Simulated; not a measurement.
# SiF₃ (doublet): PBE, r2SCAN, PBE0, B3LYP, wB97M-V, B2PLYP, RPA-PBE over vertical spin and charge gaps, cc-pVDZ, part 2 of 3

Gaussian basis; cc-pVDZ, all electrons in the functionals, frozen cores in the correlation of double hybrids and RPA. The steps go on from the part before.

## (13) PBE0, charge 1, triplet

Contents of in.yaml:

```yaml
crystal:
  periodic: [false, false, false]
  atoms:
    - {symbol: Si, position_ang: [0.001118, -0.000463, -0.379139]}
    - {symbol: F, position_ang: [1.475722, 0.012276, 0.191165]}
    - {symbol: F, position_ang: [-0.749117, 1.272698, 0.183069]}
    - {symbol: F, position_ang: [-0.728258, -1.284291, 0.186250]}
basis:
  gaussian: {orbitals: cc-pVDZ}
total_charge: 1
magnetization: {spin_polarized: true, initial_magnetization: 2}
hamiltonian: {xc: {name: PBE0}}
output: {forces: true, orbitals: {seedname: orbitals}}
```

The run is started by

```bash
> dft run in.yaml --threads 1 --pin off --events-out ev --progress --plain --max-ram 4096MiB --backend cpu
```

Output:

```text
Functional definition: PBE0
  name "PBE0"
  cite "Adamo & Barone, J. Chem. Phys. 110, 6158 (1999) doi:10.1063/1.478522"
  cite "Perdew, Burke & Ernzerhof, Phys. Rev. Lett. 77, 3865 (1996) doi:10.1103/PhysRevLett.77.3865"
  parent pbe
  parameter a = 0.25
  parameter kappa = 0.804
  parameter beta = 0.06672455060314922
  exchange = (1 - a)*pbe_x(kappa = kappa, mu = beta*pi^2/3) + a*exact_x
  correlation = pbe_c(beta = beta)
572 factors; integrals over basis functions are off by at most 4.6e-4 eV
mean field evaluation 1: about -15998.7975 eV, gradient 4.5e1 eV
mean field evaluation 2: about -15993.4333 eV, gradient 6.2e1 eV
mean field evaluation 4: about -16005.0481 eV, gradient 1.1e0 eV
mean field evaluation 8: about -16005.1521 eV, gradient 4.4e-1 eV
mean field evaluation 16: about -16005.1528 eV, gradient 2.5e-4 eV
mean field evaluation 32: about -16005.0305 eV, gradient 5.3e0 eV
mean field -16005.15284465 eV, -588.1785183587 hartree, gradient 7.9e-6 eV, S^2 2.008527; 4 other end points of the search recorded, 0 dependent functions left out
the calculation of the forces begins
reference -16005.15286393 eV, -588.1785190673 hartree; 21, 19 occupied and 39, 41 virtual orbitals, 572 factors
Total energy: -16005.15286393 eV, -588.1785190673 hartree
Atom 0 at     0.001118    -0.000463    -0.379139 Å, force     0.015157    -0.006304    -5.167044 eV/Å
Atom 1 at     1.475722     0.012276     0.191165 Å, force     2.853167     0.025428     1.730766 eV/Å
Atom 2 at    -0.749117     1.272698     0.183069 Å, force    -1.454354     2.465645     1.715060 eV/Å
Atom 3 at    -0.728258    -1.284291     0.186250 Å, force    -1.413970    -2.484769     1.721218 eV/Å
Dipole moment:     0.000695    -0.000289    -0.236553 e Å
```

Run time: 2.7 s. Hardware: 1 thread of AMD EPYC 7R13, shared host.

From the report: ⟨S²⟩ of the determinant 2.009 (pure triplet: 2.00).

From charge 0, doublet: +1445.4 kJ/mol.

## (14) B3LYP, charge 0, doublet

in.yaml, as its differences from that of step 13:

```diff
@@ -9,5 +9,3 @@
   gaussian: {orbitals: cc-pVDZ}
-total_charge: 1
-magnetization: {spin_polarized: true, initial_magnetization: 2}
-hamiltonian: {xc: {name: PBE0}}
-output: {forces: true, orbitals: {seedname: orbitals}}
+magnetization: {spin_polarized: true, initial_magnetization: 1}
+hamiltonian: {xc: {name: B3LYP}}
```

Same command.

Output, shortened:

```text
Functional definition: B3LYP
  name "B3LYP"
  cite "Stephens, Devlin, Chabalowski & Frisch, J. Phys. Chem. 98, 11623 (1994) doi:10.1021/j100096a001"
  cite "Becke, Phys. Rev. A 38, 3098 (1988) doi:10.1103/PhysRevA.38.3098"
  cite "Lee, Yang & Parr, Phys. Rev. B 37, 785 (1988) doi:10.1103/PhysRevB.37.785"
  cite "Vosko, Wilk & Nusair, Can. J. Phys. 58, 1200 (1980) doi:10.1139/p80-159"
[...]
572 factors; integrals over basis functions are off by at most 4.6e-4 eV
[...]
mean field -16031.51288460 eV, -589.1472319592 hartree, gradient 9.5e-6 eV, S^2 0.751003; 0 other end points of the search recorded, 0 dependent functions left out
reference -16031.51305447 eV, -589.1472382020 hartree; 21, 20 occupied and 39, 40 virtual orbitals, 572 factors
Total energy: -16031.51305447 eV, -589.1472382020 hartree
```

Run time: 1.5 s. Hardware: 1 thread of AMD EPYC 7R13, shared host.

From the report: ⟨S²⟩ of the determinant 0.751 (pure doublet: 0.75).

## (15) B3LYP, charge 0, quartet

in.yaml, as its differences from that of step 14:

```diff
@@ -9,3 +9,3 @@
   gaussian: {orbitals: cc-pVDZ}
-magnetization: {spin_polarized: true, initial_magnetization: 1}
+magnetization: {spin_polarized: true, initial_magnetization: 3}
 hamiltonian: {xc: {name: B3LYP}}
```

Launched as before.

Output, shortened:

```text
Functional definition: B3LYP
  name "B3LYP"
  cite "Stephens, Devlin, Chabalowski & Frisch, J. Phys. Chem. 98, 11623 (1994) doi:10.1021/j100096a001"
  cite "Becke, Phys. Rev. A 38, 3098 (1988) doi:10.1103/PhysRevA.38.3098"
  cite "Lee, Yang & Parr, Phys. Rev. B 37, 785 (1988) doi:10.1103/PhysRevB.37.785"
  cite "Vosko, Wilk & Nusair, Can. J. Phys. 58, 1200 (1980) doi:10.1139/p80-159"
[...]
572 factors; integrals over basis functions are off by at most 4.6e-4 eV
[...]
mean field -16020.09800027 eV, -588.7277426975 hartree, gradient 1.5e-6 eV, S^2 3.755186; 8 other end points of the search recorded, 0 dependent functions left out
reference -16020.09819552 eV, -588.7277498728 hartree; 22, 19 occupied and 38, 41 virtual orbitals, 572 factors
Total energy: -16020.09819552 eV, -588.7277498728 hartree
```

It took 13 s on 1 thread of AMD EPYC 7R13, shared host.

From the report: ⟨S²⟩ of the determinant 3.755 (pure quartet: 3.75).

From charge 0, doublet: +1101.4 kJ/mol.

## (16) B3LYP, charge 1, singlet

in.yaml, as its differences from that of step 15:

```diff
@@ -9,3 +9,3 @@
   gaussian: {orbitals: cc-pVDZ}
-magnetization: {spin_polarized: true, initial_magnetization: 3}
+total_charge: 1
 hamiltonian: {xc: {name: B3LYP}}
```

Same command.

Output, shortened:

```text
Functional definition: B3LYP
  name "B3LYP"
  cite "Stephens, Devlin, Chabalowski & Frisch, J. Phys. Chem. 98, 11623 (1994) doi:10.1021/j100096a001"
  cite "Becke, Phys. Rev. A 38, 3098 (1988) doi:10.1103/PhysRevA.38.3098"
  cite "Lee, Yang & Parr, Phys. Rev. B 37, 785 (1988) doi:10.1103/PhysRevB.37.785"
  cite "Vosko, Wilk & Nusair, Can. J. Phys. 58, 1200 (1980) doi:10.1139/p80-159"
[...]
572 factors; integrals over basis functions are off by at most 4.6e-4 eV
[...]
mean field -16020.91810486 eV, -588.7578809855 hartree, gradient 1.9e-5 eV, S^2 0.000000; 0 other end points of the search recorded, 0 dependent functions left out
reference -16020.91826652 eV, -588.7578869260 hartree; 20, 20 occupied and 40, 40 virtual orbitals, 572 factors
Total energy: -16020.91826652 eV, -588.7578869260 hartree
```

It took 0.94 s on 1 thread of AMD EPYC 7R13, shared host.

From charge 0, doublet: +1022.2 kJ/mol.

## (17) B3LYP, charge 1, triplet

in.yaml, as its differences from that of step 16:

```diff
@@ -10,2 +10,3 @@
 total_charge: 1
+magnetization: {spin_polarized: true, initial_magnetization: 2}
 hamiltonian: {xc: {name: B3LYP}}
```

The command is unchanged.

Output, shortened:

```text
Functional definition: B3LYP
  name "B3LYP"
  cite "Stephens, Devlin, Chabalowski & Frisch, J. Phys. Chem. 98, 11623 (1994) doi:10.1021/j100096a001"
  cite "Becke, Phys. Rev. A 38, 3098 (1988) doi:10.1103/PhysRevA.38.3098"
  cite "Lee, Yang & Parr, Phys. Rev. B 37, 785 (1988) doi:10.1103/PhysRevB.37.785"
  cite "Vosko, Wilk & Nusair, Can. J. Phys. 58, 1200 (1980) doi:10.1139/p80-159"
[...]
572 factors; integrals over basis functions are off by at most 4.6e-4 eV
[...]
mean field -16016.68618685 eV, -588.6023608671 hartree, gradient 1.5e-5 eV, S^2 2.007242; 2 other end points of the search recorded, 0 dependent functions left out
reference -16016.68635263 eV, -588.6023669591 hartree; 21, 19 occupied and 39, 41 virtual orbitals, 572 factors
Total energy: -16016.68635263 eV, -588.6023669591 hartree
```

Run time: 2.1 s. Hardware: 1 thread of AMD EPYC 7R13, shared host.

From the report: ⟨S²⟩ of the determinant 2.007 (pure triplet: 2.00).

From charge 0, doublet: +1430.6 kJ/mol.

## (18) wB97M-V, charge 0, doublet

in.yaml, as its differences from that of step 17:

```diff
@@ -9,4 +9,4 @@
   gaussian: {orbitals: cc-pVDZ}
-total_charge: 1
-magnetization: {spin_polarized: true, initial_magnetization: 2}
-hamiltonian: {xc: {name: B3LYP}}
+magnetization: {spin_polarized: true, initial_magnetization: 1}
+hamiltonian: {xc: {name: wB97M-V}}
+output: {orbitals: {seedname: orbitals}}
```

Launched as before.

Output, shortened:

```text
Functional definition: wB97M-V
  name "wB97M-V"
  cite "Mardirossian & Head-Gordon, J. Chem. Phys. 144, 214110 (2016) doi:10.1063/1.4952647"
  cite "Becke, J. Chem. Phys. 107, 8554 (1997) doi:10.1063/1.475007"
  cite "Vydrov & Van Voorhis, J. Chem. Phys. 133, 244103 (2010) doi:10.1063/1.3521275"
  # Of w^i u^j: cxij and so on, Table III.
[...]
  gx(w, u) = 1 - cx + cx01*u + cx10*w
[...]
572 factors; integrals over basis functions are off by at most 4.6e-4 eV
129 factors; integrals over basis functions are off by at most 2.2e-6 eV
[...]
mean field -16028.82934380 eV, -589.0486136541 hartree, gradient 4.6e-5 eV, S^2 0.750782; 0 other end points of the search recorded, 0 dependent functions left out
reference -16028.82937349 eV, -589.0486147451 hartree; 21, 20 occupied and 39, 40 virtual orbitals, 572 factors
Total energy: -16028.82937349 eV, -589.0486147451 hartree
```

Wall time 6 s (1 thread of AMD EPYC 7R13, shared host); peak memory 0.27 GiB.

From the report: ⟨S²⟩ of the determinant 0.751 (pure doublet: 0.75).

## (19) wB97M-V, charge 0, quartet

in.yaml, as its differences from that of step 18:

```diff
@@ -9,3 +9,3 @@
   gaussian: {orbitals: cc-pVDZ}
-magnetization: {spin_polarized: true, initial_magnetization: 1}
+magnetization: {spin_polarized: true, initial_magnetization: 3}
 hamiltonian: {xc: {name: wB97M-V}}
```

The command is unchanged.

Output, shortened:

```text
Functional definition: wB97M-V
  name "wB97M-V"
  cite "Mardirossian & Head-Gordon, J. Chem. Phys. 144, 214110 (2016) doi:10.1063/1.4952647"
  cite "Becke, J. Chem. Phys. 107, 8554 (1997) doi:10.1063/1.475007"
  cite "Vydrov & Van Voorhis, J. Chem. Phys. 133, 244103 (2010) doi:10.1063/1.3521275"
  # Of w^i u^j: cxij and so on, Table III.
[...]
  gx(w, u) = 1 - cx + cx01*u + cx10*w
[...]
572 factors; integrals over basis functions are off by at most 4.6e-4 eV
129 factors; integrals over basis functions are off by at most 2.2e-6 eV
[...]
mean field -16016.72721522 eV, -588.6038686315 hartree, gradient 7.6e-7 eV, S^2 3.754982; 4 other end points of the search recorded, 0 dependent functions left out
reference -16016.72724651 eV, -588.6038697817 hartree; 22, 19 occupied and 38, 41 virtual orbitals, 572 factors
Total energy: -16016.72724651 eV, -588.6038697817 hartree
```

Wall time 47 s (1 thread of AMD EPYC 7R13, shared host); peak memory 0.29 GiB.

From the report: ⟨S²⟩ of the determinant 3.755 (pure quartet: 3.75).

From charge 0, doublet: +1167.7 kJ/mol.

## (20) wB97M-V, charge 1, singlet

in.yaml, as its differences from that of step 19:

```diff
@@ -9,4 +9,4 @@
   gaussian: {orbitals: cc-pVDZ}
-magnetization: {spin_polarized: true, initial_magnetization: 3}
+total_charge: 1
 hamiltonian: {xc: {name: wB97M-V}}
-output: {orbitals: {seedname: orbitals}}
+output: {forces: true, orbitals: {seedname: orbitals}}
```

The command is unchanged.

Output, shortened:

```text
Functional definition: wB97M-V
  name "wB97M-V"
  cite "Mardirossian & Head-Gordon, J. Chem. Phys. 144, 214110 (2016) doi:10.1063/1.4952647"
  cite "Becke, J. Chem. Phys. 107, 8554 (1997) doi:10.1063/1.475007"
  cite "Vydrov & Van Voorhis, J. Chem. Phys. 133, 244103 (2010) doi:10.1063/1.3521275"
  # Of w^i u^j: cxij and so on, Table III.
[...]
  gx(w, u) = 1 - cx + cx01*u + cx10*w
[...]
Total energy: -16018.45113517 eV, -588.6672215212 hartree
Atom 0 at     0.001118    -0.000463    -0.379139 Å, force    -0.012016     0.004983     4.084143 eV/Å
Atom 1 at     1.475722     0.012276     0.191165 Å, force     0.834734     0.005119    -1.358948 eV/Å
Atom 2 at    -0.749117     1.272698     0.183069 Å, force    -0.417228     0.714372    -1.363493 eV/Å
Atom 3 at    -0.728258    -1.284291     0.186250 Å, force    -0.405490    -0.724474    -1.361703 eV/Å
Dipole moment:     0.002568    -0.001061    -0.870060 e Å
```

Run time: 3.8 s. Hardware: 1 thread of AMD EPYC 7R13, shared host.

From charge 0, doublet: +1001.3 kJ/mol.

## (21) wB97M-V, charge 1, triplet

in.yaml, as its differences from that of step 20:

```diff
@@ -10,2 +10,3 @@
 total_charge: 1
+magnetization: {spin_polarized: true, initial_magnetization: 2}
 hamiltonian: {xc: {name: wB97M-V}}
```

Same command.

Output:

```text
Functional definition: wB97M-V
  name "wB97M-V"
  cite "Mardirossian & Head-Gordon, J. Chem. Phys. 144, 214110 (2016) doi:10.1063/1.4952647"
  cite "Becke, J. Chem. Phys. 107, 8554 (1997) doi:10.1063/1.475007"
  cite "Vydrov & Van Voorhis, J. Chem. Phys. 133, 244103 (2010) doi:10.1063/1.3521275"
  # Of w^i u^j: cxij and so on, Table III.
  parameter omega = 0.3/bohr
  parameter cx = 0.15
  parameter cx01 = 1.007
  parameter cx10 = 0.259
  parameter css00 = 0.443
  parameter css04 = -1.437
  parameter css10 = -4.535
  parameter css20 = -3.390
  parameter css43 = 4.278
  parameter cos00 = 1.000
  parameter cos10 = 1.358
  parameter cos20 = 2.924
  parameter cos21 = -8.812
  parameter cos60 = -1.390
  parameter cos61 = 9.142
  parameter b = 6.0
  parameter c = 0.01
  gx(w, u) = 1 - cx + cx01*u + cx10*w
  gss(w, u) = css00 + css04*u^4 + css10*w + css20*w^2 + css43*w^4*u^3
  gos(w, u) = cos00 + cos10*w + (cos20 + cos21*u)*w^2 + (cos60 + cos61*u)*w^6
  exchange = spin_sum(e_x_unif_sr(omega)*gx(b97_w, b97_u_x)) + cx*exact_x_sr(omega) + exact_x_lr(omega)
  correlation = spin_sum(e_c_pw_mod_same_spin*gss(b97_w, b97_u_same))
      + integral(e_c_pw_mod_opposite_spin*gos(b97_w_opposite, b97_u_opposite)) + vv10(b, c)
572 factors; integrals over basis functions are off by at most 4.6e-4 eV
129 factors; integrals over basis functions are off by at most 2.2e-6 eV
mean field evaluation 1: about -16007.9628 eV, gradient 4.1e1 eV
mean field evaluation 2: about -16008.3414 eV, gradient 4.2e1 eV
mean field evaluation 4: about -16013.4933 eV, gradient 4.1e-1 eV
mean field evaluation 8: about -16013.5583 eV, gradient 2.0e-2 eV
mean field evaluation 16: about -16013.5583 eV, gradient 5.0e-4 eV
mean field evaluation 32: about -16013.5583 eV, gradient 2.6e-5 eV
mean field -16013.55832386 eV, -588.4874140220 hartree, gradient 1.6e-6 eV, S^2 2.008995; 5 other end points of the search recorded, 0 dependent functions left out
the calculation of the forces begins
reference -16013.55835222 eV, -588.4874150644 hartree; 21, 19 occupied and 39, 41 virtual orbitals, 572 factors
Total energy: -16013.55835222 eV, -588.4874150644 hartree
Atom 0 at     0.001118    -0.000463    -0.379139 Å, force     0.015829    -0.006499    -5.327970 eV/Å
Atom 1 at     1.475722     0.012276     0.191165 Å, force     2.786060     0.024947     1.784161 eV/Å
Atom 2 at    -0.749117     1.272698     0.183069 Å, force    -1.420665     2.408240     1.768897 eV/Å
Atom 3 at    -0.728258    -1.284291     0.186250 Å, force    -1.381223    -2.426689     1.774912 eV/Å
Dipole moment:     0.000708    -0.000295    -0.241655 e Å
```

Wall time 18 s (1 thread of AMD EPYC 7R13, shared host); peak memory 0.28 GiB.

From the report: ⟨S²⟩ of the determinant 2.009 (pure triplet: 2.00).

From charge 0, doublet: +1473.4 kJ/mol.

## (22) B2PLYP, charge 0, doublet

in.yaml, as its differences from that of step 21:

```diff
@@ -9,5 +9,4 @@
   gaussian: {orbitals: cc-pVDZ}
-total_charge: 1
-magnetization: {spin_polarized: true, initial_magnetization: 2}
-hamiltonian: {xc: {name: wB97M-V}}
-output: {forces: true, orbitals: {seedname: orbitals}}
+magnetization: {spin_polarized: true, initial_magnetization: 1}
+hamiltonian: {xc: {name: B2PLYP}}
+correlation: {electrons: outside_noble_gas}
```

The command is unchanged.

Output, shortened:

```text
Functional definition: B2PLYP
  name "B2PLYP"
  cite "Grimme, J. Chem. Phys. 124, 034108 (2006) doi:10.1063/1.2148954"
  cite "Becke, Phys. Rev. A 38, 3098 (1988) doi:10.1103/PhysRevA.38.3098"
  cite "Lee, Yang & Parr, Phys. Rev. B 37, 785 (1988) doi:10.1103/PhysRevB.37.785"
[...]
572 factors; integrals over basis functions are off by at most 4.6e-4 eV
[...]
mean field -16016.53440785 eV, -588.5967830917 hartree, gradient 3.5e-6 eV, S^2 0.751605; 0 other end points of the search recorded, 0 dependent functions left out
8 core orbitals not correlated: weight in the atoms' cores, before any rotation towards them, 1.000 or more for the frozen orbitals, at most 0.000 for the correlated occupied ones
reference -16016.53451458 eV, -588.5967870137 hartree; 13, 12 occupied and 39, 40 virtual orbitals, 572 factors
second order -20.57177778 eV of doubles, -0.00000000 eV of singles
Total energy: -16022.08889458 eV, -588.8009067138 hartree
```

Wall time 1.9 s (1 thread of AMD EPYC 7R13, shared host).

From the report: ⟨S²⟩ of the determinant 0.752 (pure doublet: 0.75).

(Part 2 of 3 ends here.)
